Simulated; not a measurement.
# EuAl2Ga2 (I4/mmm): the equilibrium volume, part 2 of 4

At what volume is EuAl2Ga2 (I4/mmm) free of pressure?

DFT r²SCAN, scalar-relativistic, plane waves, PAW (the target; the first runs use scalar-relativistic PBE). The steps go on from the part before.

### 3 First run at r²SCAN

input.yaml reads:

```yaml
crystal:
  lattice:
    - [-2.1469928439, 2.1469928439, 5.5096246455]
    - [2.1469928439, -2.1469928439, 5.5096246455]
    - [2.1469928439, 2.1469928439, -5.5096246455]
  atoms:
    - { symbol: Al, position: [0.75, 0.25, 0.5] }
    - { symbol: Al, position: [0.25, 0.75, 0.5] }
    - { symbol: Eu, position: [0.0, 0.0, 0.0], spin: 7.0 }
    - { symbol: Ga, position: [0.6138866926, 0.6138866926, 0.0] }
    - { symbol: Ga, position: [0.3861133074, 0.3861133074, 0.0] }
basis:
  ecutwfc: 500
  ecutrho_ratio: 4
kpoints:
  mp_grid: { grid: [10, 10, 10] }
hamiltonian:
  xc: r2scan
scf:
  occupations: { method: gaussian, width: 0.05 }
output:
  forces: true
  stress: true
  eigenvalues: true
  populations: true
magnetization:
  spin_polarized: true
relax:
  f_tol: 0.02
  max_steps: 40
  cell: { stress_tol: 0.2, fix: [volume] }
```

Launch:

```
$ dft run input.yaml --threads 4 --pin off --max-ram 7168MiB --backend cpu --events-out ev --progress --plain --runs-dir out
```

Log:

```text
Warning: RAYON_NUM_THREADS=4 ignored (pool sized by the plan → 4); use --threads N
basis.fft_grid_basis auto: the FFT boxes are laid along the combinations [[1, 0, 1], [0, 1, 1], [0, 0, 1]] of the cell's own vectors, 4.294, 4.294 and 6.291 Å long. The dense box has 32×32×48 points. Along the cell's own vectors, as sized, it would have 48×48×48, 2.25 times as many. Of the 16 symmetry operations that the crystal satisfies within crystal.symmetry.tolerance (time reversal apart; of a slab, those that keep its plane) the dense box along the cell's own vectors carries 16, and the one as laid loses 12 of those. basis.fft_grid_basis: typed keeps the cell's own vectors: state it where this run's energies or levels are differenced outside the engine with another run's, or held beside a run that keeps those vectors.
Eu: projections on atomic orbitals take those of the free atom [Kr 4d10] 4f7 5s2 5p6 5d0 6s2, of charge +0.00 (hamiltonian.pseudopotentials.projection_atoms); the dataset's partial waves leave at most 1.0e-3 of an orbital's norm unspanned inside its sphere
Engine: dft, aarch64-unknown-linux-gnu
Pseudopotentials: kind: paw
Pseudopotential: Al, paw, valence charge 3, recommended cutoff 500 eV (meta_gga), Al.paw
Pseudopotential: Eu, paw, valence charge 17, recommended cutoff 500 eV (meta_gga), Eu.paw
Pseudopotential: Ga, paw, valence charge 13, recommended cutoff 500 eV (meta_gga), Ga.paw
Functional definition: r2SCAN
  parameter k0 = 0.174
  parameter k1 = 0.065
  parameter a1 = 4.9479
  exchange = r2scan_x(k0 = k0, k1 = k1, a1 = a1)
  correlation = r2scan_c
Crystal: 5 atoms, lattice volume = 101.588 Å³
Basis set: ecut = 500 eV, 2581 PW (Γ), FFT grids on a1+a3, a2+a3, a3, exchange–correlation on 128×128×192 points (64 copies of the dense FFT grid, shifted against one another)
Bands: 34, of which v1, the nominal top of the filled ones, is band 25 counted from 1 (24 counted from 0)
Symmetry: 16 space group operations
Space group: I4/mmm (ITA 139), of the structure as read, at distance tolerance 4.7e-5 Å
Magnetic group: BNS 139.531 (UNI 1191), of the structure as read, at distance tolerance 4.7e-5 Å
k-points: 102 of 1000
Non-local potential: Al, projectors of the file, l = 0: 2, l = 1: 2, l = 2: 1
Non-local potential: Eu, projectors of the file, l = 0: 3, l = 1: 2, l = 2: 2, l = 3: 3
Non-local potential: Ga, projectors of the file, l = 0: 2, l = 1: 2, l = 2: 3, l = 3: 1
PAW form: soft (Blöchl's): semilocal exchange-correlation on the pseudo side does not see the compensation charge
PAW frozen core: Al, regenerated for the run's functional (the file was generated under x = pbe(κ = 0.804, μ = 0.2195149727645171), c = pbe(β = 0.06672455060314922))
PAW frozen core: Eu, regenerated for the run's functional (the file was generated under x = pbe(κ = 0.804, μ = 0.2195149727645171), c = pbe(β = 0.06672455060314922))
PAW frozen core: Ga, regenerated for the run's functional (the file was generated under x = pbe(κ = 0.804, μ = 0.2195149727645171), c = pbe(β = 0.06672455060314922))
PAW one-centre angular grid: Al, 302 points (default); XC on 160 Gauss nodes
PAW one-centre angular grid: Eu, 2702 points (default); XC on 160 Gauss nodes
PAW one-centre angular grid: Ga, 590 points (default); XC on 160 Gauss nodes
Initial density: superposition of atomic densities (chi_scale 0.1, normalization cell)
Starting moments: Σ|m| = 7 μB on 1 of 5 sites
Initial wavefunctions: pseudopotential atomic-orbital guess
Functional: x = r2scan, c = r2scan; τ floored in thin density (d = 2e-4 eV/Å³)
iter 1 solved again at ethr=1.50e-3 eV; its pass at ethr=3.10e-3 eV (dr2=7.34e-1 eV) is discarded
SCF iter   1: F=—  HF=-17442.910034 eV  |F-HF|=—  |Δ(HF+E_count)|=         —  Δρ=2.94e-2 (↑2.94e-2 ↓1.93e-2)  dr2=7.41e-1  dr2_τ=4.64e-3  dr2_m=3.79e-1  M=6.946 μB ∫|m|=7.046 μB  β_m=1.00  ethr=1.50e-3  ⟨swp⟩=3.0  Hψ=41092  notcnv=0  defer=2
Mixer restart at iter 1: flushing history
preconditioner: auto → Kerker (q_TF=auto, 2.416 Å⁻¹)  [metal: Δε(μ)=0.000 eV  Ē_g=14.041 eV  σ=0.050 eV  W_gap=0.00  n_scr=32 (ndim 8)  ℏωp=25.3 eV  f_vac=0.000  D(μ)=3.05/eV (n_scr^D=24)]
spin=Collinear: Kerker preconditioning applied to the charge; magnetization (m = ρ↑ − ρ↓) channel mixes plain (no charge-response kernel on spin).
SCF iter   2: F=—  HF=-17443.342715 eV  |F-HF|=—  |Δ(HF+E_count)|=   4.33e-1  Δρ=1.12e-2 (↑1.12e-2 ↓1.12e-2)  dr2=4.35e-1  dr2_τ=5.03e-3  dr2_m=1.76e-3  M=6.901 μB ∫|m|=7.093 μB  β_m=1.00  ethr=1.50e-3  ⟨swp⟩=3.6  Hψ=14574  notcnv=0  defer=379  κ⁻¹=1.0e0(r=1)
SCF iter   3: F=—  HF=-17443.532733 eV  |F-HF|=—  |Δ(HF+E_count)|=   1.90e-1  Δρ=8.61e-3 (↑8.61e-3 ↓8.46e-3)  dr2=2.59e-1  dr2_τ=9.71e-4  dr2_m=5.72e-4  M=6.928 μB ∫|m|=7.178 μB  β_m=1.00  ethr=8.88e-4  ⟨swp⟩=2.5  Hψ=10440  notcnv=0  defer=368  κ⁻¹=6.7e-2(r=2)
SCF iter   4: F=—  HF=-17443.900379 eV  |F-HF|=—  |Δ(HF+E_count)|=   3.68e-1  Δρ=4.19e-3 (↑4.19e-3 ↓2.44e-3)  dr2=4.65e-2  dr2_τ=2.14e-4  dr2_m=1.71e-3  M=7.065 μB ∫|m|=7.393 μB  β_m=1.00  ethr=5.29e-4  ⟨swp⟩=3.7  Hψ=15141  notcnv=0  defer=433  κ⁻¹=1.0e-2(r=3)
SCF iter   5: F=—  HF=-17443.935445 eV  |F-HF|=—  |Δ(HF+E_count)|=   3.51e-2  Δρ=3.87e-3 (↑3.87e-3 ↓2.27e-3)  dr2=4.58e-2  dr2_τ=1.19e-4  dr2_m=8.67e-4  M=7.090 μB ∫|m|=7.403 μB  β_m=1.00  ethr=9.50e-5  ⟨swp⟩=2.3  Hψ=9524  notcnv=0  defer=561  κ⁻¹=7.9e-4(r=4)
SCF iter   6: F=—  HF=-17443.968472 eV  |F-HF|=—  |Δ(HF+E_count)|=   3.30e-2  Δρ=2.30e-3 (↑2.30e-3 ↓2.12e-3)  dr2=2.50e-2  dr2_τ=1.57e-4  dr2_m=1.14e-4  M=7.090 μB ∫|m|=7.377 μB  β_m=1.00  ethr=9.34e-5  ⟨swp⟩=2.6  Hψ=12164  notcnv=0  defer=560  κ⁻¹=5.6e-4(r=5)
SCF iter   7: F=—  HF=-17444.002432 eV  |F-HF|=—  |Δ(HF+E_count)|=   3.40e-2  Δρ=8.28e-4 (↑8.28e-4 ↓7.19e-4)  dr2=2.93e-3  dr2_τ=2.69e-5  dr2_m=4.69e-5  M=7.094 μB ∫|m|=7.355 μB  β_m=1.00  ethr=5.11e-5  ⟨swp⟩=3.8  Hψ=15835  notcnv=0  defer=592  κ⁻¹=2.9e-4(r=6)
SCF iter   8: F=—  HF=-17444.003839 eV  |F-HF|=—  |Δ(HF+E_count)|=   1.41e-3  Δρ=5.86e-4 (↑5.58e-4 ↓5.86e-4)  dr2=1.28e-3  dr2_τ=1.02e-5  dr2_m=6.15e-5  M=7.100 μB ∫|m|=7.367 μB  β_m=1.00  ethr=5.97e-6  ⟨swp⟩=2.5  Hψ=11557  notcnv=0  defer=605  κ⁻¹=2.0e-4(r=7)
SCF iter   9: F=—  HF=-17444.004238 eV  |F-HF|=—  |Δ(HF+E_count)|=   3.99e-4  Δρ=4.84e-4 (↑4.84e-4 ↓1.68e-4)  dr2=2.63e-4  dr2_τ=1.13e-6  dr2_m=4.57e-5  M=7.101 μB ∫|m|=7.366 μB  β_m=1.00  ethr=2.62e-6  ⟨swp⟩=2.5  Hψ=13209  notcnv=0  defer=608  κ⁻¹=3.5e-5(r=8)
SCF iter  10: F=—  HF=-17444.004560 eV  |F-HF|=—  |Δ(HF+E_count)|=   3.22e-4  Δρ=1.91e-4 (↑1.91e-4 ↓1.14e-4)  dr2=9.78e-5  dr2_τ=4.02e-7  dr2_m=4.71e-6  M=7.098 μB ∫|m|=7.359 μB  β_m=1.00  ethr=5.36e-7  ⟨swp⟩=2.0  Hψ=12472  notcnv=0  defer=606  κ⁻¹=7.5e-5(r=8)
SCF iter  11: F=—  HF=-17444.004677 eV  |F-HF|=—  |Δ(HF+E_count)|=   1.17e-4  Δρ=9.72e-5 (↑9.72e-5 ↓8.51e-5)  dr2=4.82e-5  dr2_τ=1.16e-7  dr2_m=1.13e-6  M=7.094 μB ∫|m|=7.351 μB  β_m=1.00  ethr=2.00e-7  ⟨swp⟩=2.0  Hψ=11989  notcnv=0  defer=605  κ⁻¹=9.3e-6(r=8)
SCF iter  12: F=—  HF=-17444.004680 eV  |F-HF|=—  |Δ(HF+E_count)|=   3.50e-6  Δρ=1.44e-4 (↑1.44e-4 ↓5.94e-5)  dr2=2.99e-5  dr2_τ=3.91e-8  dr2_m=4.26e-6  M=7.090 μB ∫|m|=7.347 μB  β_m=1.00  ethr=9.84e-8  ⟨swp⟩=2.2  Hψ=12411  notcnv=0  defer=608  κ⁻¹=6.2e-5(r=8)
SCF iter  13: F=—  HF=-17444.004710 eV  |F-HF|=—  |Δ(HF+E_count)|=   2.93e-5  Δρ=5.04e-5 (↑5.04e-5 ↓1.83e-5)  dr2=2.97e-6  dr2_τ=1.62e-8  dr2_m=6.51e-7  M=7.091 μB ∫|m|=7.350 μB  β_m=1.00  ethr=6.10e-8  ⟨swp⟩=2.0  Hψ=12140  notcnv=0  defer=607  κ⁻¹=2.5e-5(r=8)
SCF iter  14: F=—  HF=-17444.004714 eV  |F-HF|=—  |Δ(HF+E_count)|=   4.65e-6  Δρ=2.28e-5 (↑2.28e-5 ↓1.63e-5)  dr2=7.96e-7  dr2_τ=7.06e-9  dr2_m=1.11e-7  M=7.091 μB ∫|m|=7.349 μB  β_m=1.00  ethr=6.07e-9  ⟨swp⟩=2.0  Hψ=11958  notcnv=0  defer=606  κ⁻¹=8.6e-6(r=8)
SCF iter  15: F=—  HF=-17444.004716 eV  |F-HF|=—  |Δ(HF+E_count)|=   1.36e-6  Δρ=2.37e-5 (↑2.37e-5 ↓1.01e-5)  dr2=7.54e-7  dr2_τ=3.17e-9  dr2_m=1.17e-7  M=7.091 μB ∫|m|=7.348 μB  β_m=1.00  ethr=1.63e-9  ⟨swp⟩=2.1  Hψ=11847  notcnv=0  defer=606  κ⁻¹=2.4e-5(r=8)
SCF iter  16: F=—  HF=-17444.004717 eV  |F-HF|=—  |Δ(HF+E_count)|=   1.27e-6  Δρ=7.83e-6 (↑7.83e-6 ↓6.49e-6)  dr2=1.40e-7  dr2_τ=6.07e-10  dr2_m=5.91e-9  M=7.091 μB ∫|m|=7.348 μB  β_m=1.00  ethr=1.54e-9  ⟨swp⟩=2.0  Hψ=11963  notcnv=0  defer=606  κ⁻¹=1.1e-5(r=8)
SCF iter  17: F=—  HF=-17444.004717 eV  |F-HF|=—  |Δ(HF+E_count)|=   5.50e-9  Δρ=3.93e-6 (↑3.93e-6 ↓3.56e-6)  dr2=5.16e-8  dr2_τ=1.69e-10  dr2_m=2.77e-10  M=7.091 μB ∫|m|=7.348 μB  β_m=1.00  ethr=2.86e-10  ⟨swp⟩=2.0  Hψ=11992  notcnv=0  defer=605  κ⁻¹=1.9e-5(r=8)
SCF iter  18: F=-17444.004717 eV  HF=-17444.004717 eV  |F-HF|=4.46e-8  |Δ(HF+E_count)|=   4.27e-8  Δρ=6.63e-6 (↑6.63e-6 ↓1.63e-6)  dr2=5.53e-8  dr2_τ=5.95e-11  dr2_m=1.25e-8  M=7.091 μB ∫|m|=7.348 μB  ethr=1.05e-10  ⟨swp⟩=10.3  Hψ=35187  notcnv=0
SCF 1 converged in 18 iterations: F = -17444.004717 eV  dr2 = 5.53e-8
relax step   1: F+E_penalty+E_count = -17444.00471687 eV  Δ(F+E_penalty+E_count) = +0.000e0 eV  max|allowed force component| = 7.538e-3 eV/Å  Δτ_max = 0.0000 Å  P = -1.233 GPa  Ω = 101.588 Å³  fix = [volume]  reactions: volume -1.233 GPa  (18 SCF iters, dr2 threshold 1.00e-7 eV, accepted)
[... 17 lines left out ...]
relax step   2: F+E_penalty+E_count = -17444.00616417 eV  Δ(F+E_penalty+E_count) = -1.447e-3 eV  max|allowed force component| = 1.508e-2 eV/Å  Δτ_max = 0.0044 Å  P = -1.189 GPa  Ω = 101.588 Å³  energy of the carried Pulay correction = +5.195e-6 eV  fix = [volume]  reactions: volume -1.189 GPa  (9 SCF iters, dr2 threshold 5.00e-7 eV, accepted)
[... 13 lines left out ...]
relax step   3: F+E_penalty+E_count = -17444.00616528 eV  Δ(F+E_penalty+E_count) = -1.107e-6 eV  max|allowed force component| = 1.502e-2 eV/Å  Δτ_max = 0.0000 Å  P = -1.190 GPa  Ω = 101.588 Å³  fix = [volume]  reactions: volume -1.190 GPa  stress off target by 7.90e-2 GPa on what of the cell is left free  SCF on the basis re-selected at this cell (its energy is not comparable with the rows above)  (8 SCF iters)
basis re-selected at this cell: Δ(F+E_penalty+E_count) = -1.107e-6 eV, ΔP = -0.001 GPa vs the last step (what re-selecting the basis moved, of the pressure what is left beyond the Pulay correction that the steps carried, after the strain that the cell walked since its last selection, with what the two solves' SCF thresholds leave and, on support functions, any second-order correction that the steps lacked; it is no measure of the basis error at this ecutwfc). This SCF's stress stands 7.90e-2 GPa from its target on what of the cell is left free (relax.cell.stress_tol is 2.00e-1 GPa) and its largest allowed force component is 1.50e-2 eV/Å (relax.f_tol is 2.00e-2 eV/Å): within both
SCF converged after 8 iterations
Stability not checked: this state was not tested for a lower state beside it, because the mixer in use, unlike msr1, does not test its closes by its own steps (another_mixer; see scf.mixing.algorithm and scf.lower_state_search)
Magnetization: 7.0865 μB (28.0432 up, 20.9568 down)
Absolute magnetization: 7.3533 μB (∫|ρ↑−ρ↓|, with the PAW one-centre terms)
Spin contamination: 0.0755 ħ² per cell (⟨S²⟩ above its minimum at these occupations)
Per-site moments (μB) at R_I (Å): [(-0.014728390708688163, 1.0793848753578537), (-0.014728390708688217, 1.0793848753578537), (6.857199861265535, 1.3580945492363474), (-0.014162974352350281, 1.033065638314323), (-0.01416297435235034, 1.033065638314323)]
Free energy (F): -17444.006165 eV
Harris-Foulkes:  -17444.006165 eV  (|F-HF|=1.09e-11)
Internal energy: -17444.004081 eV  (E = F + TS)
E sigma→0 (E₀):  -17444.005123 eV
Entropy (-TS):   -0.002084 eV (-0.417 meV/atom)
Fermi energy:    10.242865 eV
--- Per-component energies (eV) ---
  E_band       = -77.341684
  E_kinetic    = 630.501450
  E_local      = -6254.943848  (includes V_loc(G=0)·N_el)
  E_nonlocal   = 1336.213370
  E_hartree    = 2831.216819
  E_xc         = -371.658002
  E_vxc        = -410.645089  (∫ρ·V_xc dr)
  E_paw        = -11352.838951  (= ΣΔE_a)
  E_vpaw       = -1063.154790  (= ΣTr[D̂ρ^β])
  E_aug_tail   = -0.000088  (compensation charges beyond the density's cutoff)
  E_vtau       = 22.252951  (kinetic-family band-sum trace: ∫τ·v_τ [+ j·A + Jᵃ·Aᵃ] dr)
  E_ewald      = -4261.349218
  E_core_change = -1.145612  (= ΣΔE_core)
  E_smearing   = -0.002084  (= −TS)
  E_closure    = 0.000000  (closes the sum)
  Σ components = -17444.006165   (vs F -17444.006165, Δ=0.00e0)
--- Forces (eV/Å), atoms counted from 1 ---
  atom   1  Al     0.00000000     0.00000000     0.00000000
  atom   2  Al    -0.00000000    -0.00000000     0.00000000
  atom   3  Eu    -0.00000000     0.00000000     0.00000000
  atom   4  Ga     0.00000000     0.00000000    -0.01501906
  atom   5  Ga     0.00000000     0.00000000     0.01501906
  max |Σ_I F_I| component: 2.26e-17 eV/Å
--- Stress (GPa, compression-positive) ---
       -1.150730       0.000000      -0.000000
        0.000000      -1.150730       0.000000
        0.000000      -0.000000      -1.269271
  P = ⅓ Tr σ = -1.1902 GPa (-11.902 kbar)
--- Band table (eV; the first three rows and the last of 204) ---
  k-point 0 ↑: bands = ["-32.6504", "-10.8887", "-10.7847", "-10.7847", "-5.4224", "-5.3027", "-5.3027", "-5.2381", "-5.2155", "-5.2074", "-5.1700", "-5.1485", "-5.1485", "-5.0564", "-0.7960", "4.0947", "4.7729", "7.5232", "7.5232", "9.0482", "9.4108", "9.4108", "9.6205", "9.6205", "9.6484", "9.6516", "9.7137", "10.1494", "10.4823", "10.6771", "10.6771", "13.2556", "13.4433", "14.5731"]
[... 3 lines left out ...]
--- Relaxed structure (2 steps of the walk, 2 accepted, 1 SCFs on fresh bases) ---
  F+E_penalty+E_count = -17444.00616528 eV   max|allowed force component| = 1.502e-2 eV/Å   (the final SCF, on the basis selected at the relaxed cell)
  cell:  # Å, volume = 101.5882 Å³
    - [-2.1530866826637967, 2.1530866826637967, 5.478481216382889]
    - [2.1530866826637967, -2.1530866826637967, 5.478481216382889]
    - [2.1530866826637967, 2.1530866826637967, -5.478481216382889]
  atoms:
    - { symbol: Al, position: [0.7500000000000001, 0.24999999999999994, 0.5000000000000001] }
    - { symbol: Al, position: [0.24999999999999994, 0.7500000000000001, 0.5000000000000001] }
    - { symbol: Eu, position: [1.574266476931098e-20, 1.5742664769311038e-20, 5.830734216969802e-35] }
    - { symbol: Ga, position: [0.614283569136802, 0.614283569136802, 8.263797571301134e-35] }
    - { symbol: Ga, position: [0.3857164308631978, 0.3857164308631978, 1.184366567048712e-34] }
--- Löwdin populations: 5 sites ---
  site symbol       q [e]    m [muB]
     0     Al      2.6907     0.0015
     1     Al      2.6907     0.0015
     2     Eu     16.7544     7.1318
     3     Ga     13.3783    -0.0300
     4     Ga     13.3783    -0.0300
  spilling = 0.002199 (of n_electrons = 49.000000)
```

Wall time 2 min (4 threads of Arm Neoverse V2, shared host); peak memory 1.1 GiB.

The steps of the relaxation:

| step | energy from step 1 (meV/atom) | largest force component (eV/Å) | pressure (GPa) | volume (Å³/atom) |
| --- | --- | --- | --- | --- |
| 1 | 0.0 | 0.008 | -1.23 | 20.318 |
| 2 | -0.3 | 0.015 | -1.19 | 20.318 |
| 3 | -0.3 | 0.015 | -1.19 | 20.318 |

Step 1 is the start. Step 3 repeats the geometry before it on a plane-wave basis chosen anew for the final cell, which leaves the energy as it was.

Read off: volume 20.318 Å³/atom, pressure -1.19 GPa, a metal on this mesh, spin moments in the atoms' spheres Eu 6.86 μB.

(Continued in part 3 of 4.)
